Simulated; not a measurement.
# CH6S2Si: one molecule under many settings, part 2 of 2

Gaussian basis; the settings change from run to run. Earlier steps stand in the parts before.

### 7 BLYP/def2-mTZVP

Options: D3(BJ) with three-body dispersion.

in.yaml reads:

```yaml
crystal:
  periodic: [false, false, false]
  atoms:
    - {symbol: C, position_ang: [-1.093307, 0.705559, -0.657794]}
    - {symbol: Si, position_ang: [0.068422, -0.568235, 0.040681]}
    - {symbol: S, position_ang: [0.126937, -0.195288, 2.145766]}
    - {symbol: S, position_ang: [2.013375, -0.522792, -0.844832]}
    - {symbol: H, position_ang: [-2.083977, 0.610118, -0.206250]}
    - {symbol: H, position_ang: [-0.722729, 1.714974, -0.465861]}
    - {symbol: H, position_ang: [-1.186571, 0.572483, -1.737485]}
    - {symbol: H, position_ang: [-0.388336, -1.949417, -0.254238]}
    - {symbol: H, position_ang: [1.052457, -1.136472, 2.395084]}
    - {symbol: H, position_ang: [2.296929, 0.717968, -0.412270]}
basis:
  gaussian: {orbitals: def2-mTZVP}
hamiltonian: {xc: {name: BLYP}, dispersion: d3bjatm}
output: {forces: true}
```

Launch:

```console
$ dft run in.yaml --threads 2 --pin off --events-out ev --progress --plain --max-ram 4352MiB
```

The program printed, shortened:

```text
Functional definition: BLYP
  name "BLYP"
  cite "Becke, Phys. Rev. A 38, 3098 (1988) doi:10.1103/PhysRevA.38.3098"
  cite "Lee, Yang & Parr, Phys. Rev. B 37, 785 (1988) doi:10.1103/PhysRevB.37.785"
[...]
1114 factors; their error is unknown
[...]
mean field -30684.51033209 eV, -1127.6349559963 hartree, gradient 2.7e-5 eV, S^2 0.000000; 0 other end points of the search recorded, 0 dependent functions left out
[...]
reference -30684.51070353 eV, -1127.6349696464 hartree; 29, 29 occupied and 74, 74 virtual orbitals, 1114 factors
Total energy: -30685.12491292 eV, -1127.6575414250 hartree
Atom 0 at    -1.093307     0.705559    -0.657794 Å, force    -0.065201     0.073712    -0.026724 eV/Å
Atom 1 at     0.068422    -0.568235     0.040681 Å, force    -0.258501    -0.354908    -0.143674 eV/Å
Atom 2 at     0.126937    -0.195288     2.145766 Å, force    -0.338552     0.444783     0.464793 eV/Å
Atom 3 at     2.013375    -0.522792    -0.844832 Å, force     0.394036    -0.465640    -0.415996 eV/Å
Atom 4 at    -2.083977     0.610118    -0.206250 Å, force    -0.188949     0.034612     0.030663 eV/Å
Atom 5 at    -0.722729     1.714974    -0.465861 Å, force     0.010889     0.187272    -0.001317 eV/Å
Atom 6 at    -1.186571     0.572483    -1.737485 Å, force    -0.052847     0.021105    -0.173906 eV/Å
Atom 7 at    -0.388336    -1.949417    -0.254238 Å, force    -0.017790    -0.076872    -0.038350 eV/Å
Atom 8 at     1.052457    -1.136472     2.395084 Å, force     0.360603    -0.359665     0.157552 eV/Å
Atom 9 at     2.296929     0.717968    -0.412270 Å, force     0.156313     0.495600     0.146959 eV/Å
Dipole moment:    -0.088994     0.118206    -0.066074 e Å
```

Run time: 2.1 s. Hardware: 2 threads of Arm Neoverse V1, shared host.

Largest force 0.738 eV/Å, dipole 0.78 D.

### 8 B97M-V/ANO-RCC-VTZP

Options: atoms shaken by 0.15 Å, relativity set to none, high accuracy.

in.yaml reads:

```yaml
crystal:
  periodic: [false, false, false]
  atoms:
    - {symbol: C, position_ang: [-0.947525, 0.545905, -0.475564]}
    - {symbol: Si, position_ang: [0.419435, -0.528773, 0.229046]}
    - {symbol: S, position_ang: [-0.054231, -0.124642, 2.026615]}
    - {symbol: S, position_ang: [1.963272, -0.407307, -0.719075]}
    - {symbol: H, position_ang: [-2.020061, 0.407846, -0.116718]}
    - {symbol: H, position_ang: [-0.502961, 2.024544, -0.422578]}
    - {symbol: H, position_ang: [-1.092375, 0.540319, -1.850277]}
    - {symbol: H, position_ang: [-0.539451, -1.710640, -0.145032]}
    - {symbol: H, position_ang: [1.011704, -1.229027, 2.152625]}
    - {symbol: H, position_ang: [2.305665, 0.673468, -0.420655]}
basis:
  gaussian: {orbitals: ANO-RCC-VTZP}
hamiltonian: {xc: {name: B97M-V}, pseudopotentials: {relativity: none}}
accuracy: high
```

Launched as before.

The program printed, shortened:

```text
Functional definition: B97M-V
  name "B97M-V"
  cite "Mardirossian & Head-Gordon, J. Chem. Phys. 142, 074111 (2015) doi:10.1063/1.4907719"
  cite "Becke, J. Chem. Phys. 107, 8554 (1997) doi:10.1063/1.475007"
  cite "Vydrov & Van Voorhis, J. Chem. Phys. 133, 244103 (2010) doi:10.1063/1.3521275"
  # Of w^i u^j: cxij and so on, Table III.
[...]
  gx(w, u) = cx00 + cx01*u + cx02*u^2 + (cx10 + cx11*u)*w
  gss(w, u) = css00 + css02*u^2 + css10*w + (css32*w^3 + css42*w^4)*u^2
  gos(w, u) = cos00 + cos01*u + cos03*u^3 + cos10*w + cos32*w^3*u^2
[...]
      + integral(e_c_pw_mod_opposite_spin*gos(b97_w_opposite, b97_u_opposite)) + vv10(b, c)
4124 factors; integrals over basis functions are off by at most 3.4e-9 eV
[...]
mean field -30654.49183836 eV, -1126.5317966989 hartree, gradient 5.5e-8 eV, S^2 0.000000; 0 other end points of the search recorded, 0 dependent functions left out
reference -30654.49184926 eV, -1126.5317970995 hartree; 29, 29 occupied and 187, 187 virtual orbitals, 4124 factors
WARN: the results are in doubt because the basis set is contracted for relativity, which is off
Total energy: -30654.49184926 eV, -1126.5317970995 hartree
In doubt: the basis set is contracted for relativity, which is off
```

Wall time 4.5 min (2 threads of Arm Neoverse V1, shared host); peak memory 1.8 GiB.

### 9 B97/6-31G*

Options: charge +1, multiplicity 2, atoms shaken by 0.15 Å, a point charge of 2.00 e beside it, relativity set to none.

in.yaml reads:

```yaml
crystal:
  periodic: [false, false, false]
  atoms:
    - {symbol: C, position_ang: [-1.163306, 0.665491, -0.705303]}
    - {symbol: Si, position_ang: [0.008871, -0.550378, 0.154375]}
    - {symbol: S, position_ang: [-0.132600, -0.058816, 2.260754]}
    - {symbol: S, position_ang: [2.036178, -0.388334, -0.947605]}
    - {symbol: H, position_ang: [-2.386645, 0.525518, -0.511933]}
    - {symbol: H, position_ang: [-0.903858, 1.581757, -0.546876]}
    - {symbol: H, position_ang: [-1.257652, 0.307657, -1.714784]}
    - {symbol: H, position_ang: [-0.395441, -2.005023, -0.320606]}
    - {symbol: H, position_ang: [1.072464, -0.990161, 2.514547]}
    - {symbol: H, position_ang: [2.299156, 0.617786, -0.347046]}
basis:
  gaussian: {orbitals: "6-31G*", point_charges: [{charge: 2.00, position_ang: [7.280, 0.930, -0.857]}]}
total_charge: 1
magnetization: {spin_polarized: true, initial_magnetization: 1}
hamiltonian: {xc: {name: B97}, pseudopotentials: {relativity: none}}
output: {forces: true}
```

Launched as before.

The program printed, shortened:

```text
Functional definition: B97
  name "B97"
  cite "Becke, J. Chem. Phys. 107, 8554 (1997) doi:10.1063/1.475007"
[...]
      + integral(e_c_pw_opposite_spin*poly(b97_u_opposite, cos0, cos1, cos2))
831 factors; integrals over basis functions are off by at most 8.6e-4 eV
[...]
mean field -30664.21001314 eV, -1126.8889330346 hartree, gradient 2.2e-5 eV, S^2 0.757343; 3 other end points of the search recorded, 0 dependent functions left out
[...]
reference -30664.21003538 eV, -1126.8889338522 hartree; 29, 28 occupied and 55, 56 virtual orbitals, 831 factors
Total energy: -30664.21003538 eV, -1126.8889338522 hartree
Atom 0 at    -1.163306     0.665491    -0.705303 Å, force    -4.872472    -6.679223    -0.164115 eV/Å
Atom 1 at     0.008871    -0.550378     0.154375 Å, force    -1.341599    -1.057251    -2.061245 eV/Å
Atom 2 at    -0.132600    -0.058816     2.260754 Å, force     2.924167    -2.302764     0.279505 eV/Å
Atom 3 at     2.036178    -0.388334    -0.947605 Å, force    -2.356034    -4.881108    -1.672777 eV/Å
Atom 4 at    -2.386645     0.525518    -0.511933 Å, force     3.098599     0.209248     0.681756 eV/Å
Atom 5 at    -0.903858     1.581757    -0.546876 Å, force     1.574652     6.196084     0.465693 eV/Å
Atom 6 at    -1.257652     0.307657    -1.714784 Å, force     0.830332     0.395375    -1.171763 eV/Å
Atom 7 at    -0.395441    -2.005023    -0.320606 Å, force     0.487424     1.110202     0.934816 eV/Å
Atom 8 at     1.072464    -0.990161     2.514547 Å, force    -2.276217     1.786058     0.039113 eV/Å
Atom 9 at     2.299156     0.617786    -0.347046 Å, force     1.459154     5.180360     2.780068 eV/Å
Dipole moment:    -0.550357    -0.025416     0.442892 e Å
```

It took 18 s on 2 threads of Arm Neoverse V1, shared host.

Largest force 8.269 eV/Å, ⟨S²⟩ 0.757.

### 10 B97/def2-TZVPP

in.yaml reads:

```yaml
crystal:
  periodic: [false, false, false]
  atoms:
    - {symbol: C, position_ang: [-1.093307, 0.705559, -0.657794]}
    - {symbol: Si, position_ang: [0.068422, -0.568235, 0.040681]}
    - {symbol: S, position_ang: [0.126937, -0.195288, 2.145766]}
    - {symbol: S, position_ang: [2.013375, -0.522792, -0.844832]}
    - {symbol: H, position_ang: [-2.083977, 0.610118, -0.206250]}
    - {symbol: H, position_ang: [-0.722729, 1.714974, -0.465861]}
    - {symbol: H, position_ang: [-1.186571, 0.572483, -1.737485]}
    - {symbol: H, position_ang: [-0.388336, -1.949417, -0.254238]}
    - {symbol: H, position_ang: [1.052457, -1.136472, 2.395084]}
    - {symbol: H, position_ang: [2.296929, 0.717968, -0.412270]}
basis:
  gaussian: {orbitals: def2-TZVPP}
hamiltonian: {xc: {name: B97}}
```

Launched as before.

The program printed, shortened:

```text
Functional definition: B97
  name "B97"
  cite "Becke, J. Chem. Phys. 107, 8554 (1997) doi:10.1063/1.475007"
[...]
      + integral(e_c_pw_opposite_spin*poly(b97_u_opposite, cos0, cos1, cos2))
1417 factors; their error is unknown
[...]
mean field -30682.63154178 eV, -1127.5659117259 hartree, gradient 4.4e-5 eV, S^2 0.000000; 0 other end points of the search recorded, 0 dependent functions left out
reference -30682.63156803 eV, -1127.5659126903 hartree; 29, 29 occupied and 212, 212 virtual orbitals, 1417 factors
Total energy: -30682.63156803 eV, -1127.5659126903 hartree
```

Run time: 13 s. Hardware: 2 threads of Arm Neoverse V1, shared host; peak memory 0.54 GiB.

### 11 All runs side by side

| level | charge | multiplicity | geometry | functions | energy (eV) | time |
| --- | --- | --- | --- | --- | --- | --- |
| wB97M-V/def2-TZVPD | 0 | 1 | relaxed | 226 | -30684.169 | 28 s |
| r2SCAN0/aug-cc-pVDZ | 0 | 1 | scaled | 158 | -30674.183 | 11 s |
| r2SCANh/6-31G* | 0 | 1 | relaxed | 84 | -30748.244 | 18 s |
| RPBE/pcseg-2 | 1 | 2 | relaxed | 216 | -30677.427 | 13 s |
| PBE0/6-31G | 0 | 1 | shaken | 60 | -30652.436 | 1.4 s |
| BLYP/def2-mTZVP | 0 | 1 | relaxed | 103 | -30685.125 | 2.1 s |
| B97M-V/ANO-RCC-VTZP | 0 | 1 | shaken | 216 | -30654.492 | 4.5 min |
| B97/6-31G* | 1 | 2 | shaken, point charge | 84 | -30664.210 | 18 s |
| B97/def2-TZVPP | 0 | 1 | relaxed | 241 | -30682.632 | 13 s |

### 12 Results

The summary covers parts 1 to 2.

```
                                         quantity                         value
                                             runs                             9
                                         quickest             PBE0/6-31G, 1.4 s
                                          slowest  B97M-V/ANO-RCC-VTZP, 4.5 min
spread of total energies, same state and geometry                       65.6 eV
                  dipole, same state and geometry                0.78 to 0.86 D
```

What this shows: B97M-V/ANO-RCC-VTZP took 193 times as long as PBE0/6-31G. The jobs differ in tasks and options as well as level. The totals spread over 66 eV; they can't be compared across methods or bases. Some of these runs are scalar-relativistic and others not, which shifts the totals of all-electron atoms past neon by eV; core potentials, where a basis has them, take the core out of the total altogether. At the PBE0-D4/def2-TZVP geometry and in the same state, runs without warnings or point charges leave forces up to 0.74 eV/Å (BLYP/def2-mTZVP).
